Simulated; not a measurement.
# ClF2H3OSi2: a spread of methods and bases, part 2 of 2

Gaussian basis; the settings change from run to run. The steps go on from the part before.

## Step 8: wB97X-V/pcseg-2

Set apart from the defaults: charge +1, multiplicity 2, restricted open-shell orbitals, high accuracy.

in.yaml

```yaml
crystal:
  periodic: [false, false, false]
  atoms:
    - {symbol: F, position_ang: [-1.647412, -1.621528, -0.415071]}
    - {symbol: Si, position_ang: [-0.082781, -1.459684, -0.566059]}
    - {symbol: F, position_ang: [0.588544, -2.722125, 0.100636]}
    - {symbol: O, position_ang: [0.407686, -0.154636, 0.235239]}
    - {symbol: Si, position_ang: [0.227375, 1.401029, 0.682767]}
    - {symbol: Cl, position_ang: [-0.448330, 2.498165, -0.907712]}
    - {symbol: H, position_ang: [0.269354, -1.409245, -1.986341]}
    - {symbol: H, position_ang: [1.549089, 1.922721, 1.077712]}
    - {symbol: H, position_ang: [-0.775023, 1.499103, 1.761828]}
basis:
  gaussian: {orbitals: pcseg-2}
total_charge: 1
magnetization: {spin_polarized: false, initial_magnetization: 1}
hamiltonian: {xc: {name: wB97X-V}}
accuracy: high
```

On the command line:

```bash
> dft run in.yaml --threads 4 --pin off --events-out ev --progress --plain --max-ram 10444MiB
```

What it wrote:

```text
Functional definition: wB97X-V
  name "wB97X-V"
  cite "Mardirossian & Head-Gordon, Phys. Chem. Chem. Phys. 16, 9904 (2014) doi:10.1039/C3CP54374A"
  cite "Becke, J. Chem. Phys. 107, 8554 (1997) doi:10.1063/1.475007"
  cite "Vydrov & Van Voorhis, J. Chem. Phys. 133, 244103 (2010) doi:10.1063/1.3521275"
  parameter omega = 0.3/bohr
  parameter cx = 0.167
  parameter cx1 = 0.603
  parameter cx2 = 1.194
  parameter css0 = 0.556
  parameter css1 = -0.257
  parameter cos0 = 1.219
  parameter cos1 = -1.850
  parameter b = 6.0
  parameter c = 0.01
  exchange = spin_sum(e_x_unif_sr(omega)*poly(b97_u_x, 1 - cx, cx1, cx2)) + cx*exact_x_sr(omega) + exact_x_lr(omega)
  correlation = spin_sum(e_c_pw_same_spin*poly(b97_u_same, css0, css1))
      + integral(e_c_pw_opposite_spin*poly(b97_u_opposite, cos0, cos1)) + vv10(b, c)
4161 factors; integrals over basis functions are off by at most 1.7e-8 eV
524 factors; integrals over basis functions are off by at most 2.5e-9 eV
mean field evaluation 1: about -35789.1913 eV, gradient 8.9e1 eV
mean field evaluation 2: about -35789.3211 eV, gradient 8.9e1 eV
mean field evaluation 4: about -35800.2413 eV, gradient 2.1e1 eV
mean field evaluation 8: about -35801.3572 eV, gradient 1.5e0 eV
mean field evaluation 16: about -35801.3649 eV, gradient 3.1e-2 eV
mean field evaluation 32: about -35801.3649 eV, gradient 3.5e-5 eV
mean field evaluation 64: about -35801.0418 eV, gradient 1.3e0 eV
mean field -35801.36487600 eV, -1315.6758921562 hartree, gradient 6.1e-8 eV, S^2 0.750000; 7 other end points of the search recorded, 0 dependent functions left out
reference -35801.36487576 eV, -1315.6758921475 hartree; 37, 36 occupied and 197, 198 virtual orbitals, 4161 factors
Total energy: -35801.36487576 eV, -1315.6758921475 hartree
```

Run time: 2.3 min. Hardware: 4 threads of Intel Xeon Platinum 8175M at 2.50GHz, shared host; peak memory 2.6 GiB.

## Step 9: PBE0/cc-pVTZ-DK

Set apart from the defaults: atoms shaken by 0.03 Å, D4 dispersion, the search for lower states set to full.

in.yaml

```yaml
crystal:
  periodic: [false, false, false]
  atoms:
    - {symbol: F, position_ang: [-1.671042, -1.616905, -0.408154]}
    - {symbol: Si, position_ang: [-0.077119, -1.440942, -0.523526]}
    - {symbol: F, position_ang: [0.561204, -2.744660, 0.077417]}
    - {symbol: O, position_ang: [0.407491, -0.133704, 0.240354]}
    - {symbol: Si, position_ang: [0.210775, 1.342717, 0.673632]}
    - {symbol: Cl, position_ang: [-0.442584, 2.514151, -0.847513]}
    - {symbol: H, position_ang: [0.289797, -1.419875, -2.087406]}
    - {symbol: H, position_ang: [1.525381, 1.941193, 1.019036]}
    - {symbol: H, position_ang: [-0.782963, 1.542412, 1.727338]}
basis:
  gaussian: {orbitals: cc-pVTZ-DK}
hamiltonian: {xc: {name: PBE0}, dispersion: d4}
scf: {lower_state_search: full}
output: {forces: true}
```

The command is unchanged.

What it wrote:

```text
Functional definition: PBE0
  name "PBE0"
  cite "Adamo & Barone, J. Chem. Phys. 110, 6158 (1999) doi:10.1063/1.478522"
  cite "Perdew, Burke & Ernzerhof, Phys. Rev. Lett. 77, 3865 (1996) doi:10.1103/PhysRevLett.77.3865"
  parent pbe
  parameter a = 0.25
  parameter kappa = 0.804
  parameter beta = 0.06672455060314922
  exchange = (1 - a)*pbe_x(kappa = kappa, mu = beta*pi^2/3) + a*exact_x
  correlation = pbe_c(beta = beta)
1515 factors; their error is unknown
mean field evaluation 1: about -35872.7350 eV, gradient 6.4e1 eV
mean field evaluation 2: about -35865.4824 eV, gradient 9.3e1 eV
mean field evaluation 4: about -35878.3891 eV, gradient 4.1e0 eV
mean field evaluation 8: about -35878.4153 eV, gradient 3.5e-2 eV
mean field evaluation 16: about -35878.5480 eV, gradient 6.2e-5 eV
mean field -35878.54796359 eV, -1318.5123183086 hartree, gradient 6.2e-5 eV, S^2 0.000000; 0 other end points of the search recorded, 0 dependent functions left out
the calculation of the forces begins
reference -35878.54799633 eV, -1318.5123195118 hartree; 37, 37 occupied and 197, 197 virtual orbitals, 1515 factors
Total energy: -35878.75946513 eV, -1318.5200908468 hartree
Relativity: scalar
Atom 0 at    -1.671042    -1.616905    -0.408154 Å, force     0.687381     0.225227     0.134050 eV/Å
Atom 1 at    -0.077119    -1.440942    -0.523526 Å, force    -0.776220    -0.849562    -3.162539 eV/Å
Atom 2 at     0.561204    -2.744660     0.077417 Å, force     0.268421    -0.187552     0.444417 eV/Å
Atom 3 at     0.407491    -0.133704     0.240354 Å, force     0.478837    -2.648727    -0.375829 eV/Å
Atom 4 at     0.210775     1.342717     0.673632 Å, force     0.296090     3.621532     1.184793 eV/Å
Atom 5 at    -0.442584     2.514151    -0.847513 Å, force    -0.306353     0.225353    -0.674043 eV/Å
Atom 6 at     0.289797    -1.419875    -2.087406 Å, force    -0.411670     0.108276     1.979225 eV/Å
Atom 7 at     1.525381     1.941193     1.019036 Å, force    -0.044309    -0.238698     0.144328 eV/Å
Atom 8 at    -0.782963     1.542412     1.727338 Å, force    -0.192177    -0.255848     0.325598 eV/Å
Dipole moment:     0.186076     0.056496     0.116633 e Å
```

It took 4.9 s on 4 threads of Intel Xeon Platinum 8175M at 2.50GHz, shared host; peak memory 0.77 GiB.

Largest force 3.822 eV/Å, dipole 1.09 D.

## Step 10: wB97M-V/def2-TZVPD

Set apart from the defaults: atoms shaken by 0.03 Å.

in.yaml

```yaml
crystal:
  periodic: [false, false, false]
  atoms:
    - {symbol: F, position_ang: [-1.707317, -1.638165, -0.365520]}
    - {symbol: Si, position_ang: [-0.069571, -1.463526, -0.496973]}
    - {symbol: F, position_ang: [0.604795, -2.741839, 0.054910]}
    - {symbol: O, position_ang: [0.422778, -0.127110, 0.243873]}
    - {symbol: Si, position_ang: [0.215870, 1.372400, 0.628131]}
    - {symbol: Cl, position_ang: [-0.460633, 2.489157, -0.909428]}
    - {symbol: H, position_ang: [0.245051, -1.396004, -1.911647]}
    - {symbol: H, position_ang: [1.512946, 1.913418, 1.015597]}
    - {symbol: H, position_ang: [-0.820651, 1.485026, 1.726482]}
basis:
  gaussian: {orbitals: def2-TZVPD}
hamiltonian: {xc: {name: wB97M-V}}
```

Same command.

What it wrote:

```text
Functional definition: wB97M-V
  name "wB97M-V"
  cite "Mardirossian & Head-Gordon, J. Chem. Phys. 144, 214110 (2016) doi:10.1063/1.4952647"
  cite "Becke, J. Chem. Phys. 107, 8554 (1997) doi:10.1063/1.475007"
  cite "Vydrov & Van Voorhis, J. Chem. Phys. 133, 244103 (2010) doi:10.1063/1.3521275"
  # Of w^i u^j: cxij and so on, Table III.
  parameter omega = 0.3/bohr
  parameter cx = 0.15
  parameter cx01 = 1.007
  parameter cx10 = 0.259
  parameter css00 = 0.443
  parameter css04 = -1.437
  parameter css10 = -4.535
  parameter css20 = -3.390
  parameter css43 = 4.278
  parameter cos00 = 1.000
  parameter cos10 = 1.358
  parameter cos20 = 2.924
  parameter cos21 = -8.812
  parameter cos60 = -1.390
  parameter cos61 = 9.142
  parameter b = 6.0
  parameter c = 0.01
  gx(w, u) = 1 - cx + cx01*u + cx10*w
  gss(w, u) = css00 + css04*u^4 + css10*w + css20*w^2 + css43*w^4*u^3
  gos(w, u) = cos00 + cos10*w + (cos20 + cos21*u)*w^2 + (cos60 + cos61*u)*w^6
  exchange = spin_sum(e_x_unif_sr(omega)*gx(b97_w, b97_u_x)) + cx*exact_x_sr(omega) + exact_x_lr(omega)
  correlation = spin_sum(e_c_pw_mod_same_spin*gss(b97_w, b97_u_same))
      + integral(e_c_pw_mod_opposite_spin*gos(b97_w_opposite, b97_u_opposite)) + vv10(b, c)
1579 factors; their error is unknown
456 factors; integrals over basis functions are off by at most 3.1e-5 eV
mean field evaluation 1: about -35810.5715 eV, gradient 6.1e1 eV
mean field evaluation 2: about -35809.7719 eV, gradient 6.8e1 eV
mean field evaluation 4: about -35816.0989 eV, gradient 1.9e0 eV
mean field evaluation 8: about -35816.1158 eV, gradient 1.6e-1 eV
mean field evaluation 16: about -35816.1473 eV, gradient 1.1e-4 eV
mean field -35816.14726097 eV, -1316.2191347840 hartree, gradient 2.8e-5 eV, S^2 0.000000; 0 other end points of the search recorded, 0 dependent functions left out
reference -35816.14735160 eV, -1316.2191381145 hartree; 37, 37 occupied and 242, 242 virtual orbitals, 1579 factors
Total energy: -35816.14735160 eV, -1316.2191381145 hartree
```

Wall time 12 s (4 threads of Intel Xeon Platinum 8175M at 2.50GHz, shared host); peak memory 1 GiB.

## Step 11: The runs in one table

```
             level  charge  multiplicity               geometry  functions  energy (eV)     time
   wB97/def2-TZVPP       0             1                 shaken        261   -35812.423      6 s
   PBE-QIDH/STO-3G       0             3                relaxed         45   -35346.039    3.4 s
r2SCANh/def2-mTZVP       0             3                 shaken        137   -35805.114     19 s
   LC-wPBE/cc-pVDZ       0             3  relaxed, point charge        111   -35793.374      6 s
    wB97/6-31++G**      -1             2                 shaken        144   -35810.605     37 s
B97M-V/aug-cc-pVTZ       0             1                 shaken        357   -35805.118     88 s
   wB97X-V/pcseg-2       1             2                relaxed        234   -35801.365  2.3 min
   PBE0/cc-pVTZ-DK       0             1                 shaken        234   -35878.759    4.9 s
wB97M-V/def2-TZVPD       0             1                 shaken        279   -35816.147     12 s
```

## Step 12: What came out

This closing draws on all 2 parts.

| quantity | value |
| --- | --- |
| runs | 9 |
| quickest | PBE-QIDH/STO-3G, 3.4 s |
| slowest | wB97X-V/pcseg-2, 2.3 min |

The runs differ in state or geometry as well as level, so their energies can't be set against each other. Run time spans a factor of 40, from PBE-QIDH/STO-3G to wB97X-V/pcseg-2. The jobs differ in tasks and options as well as level.
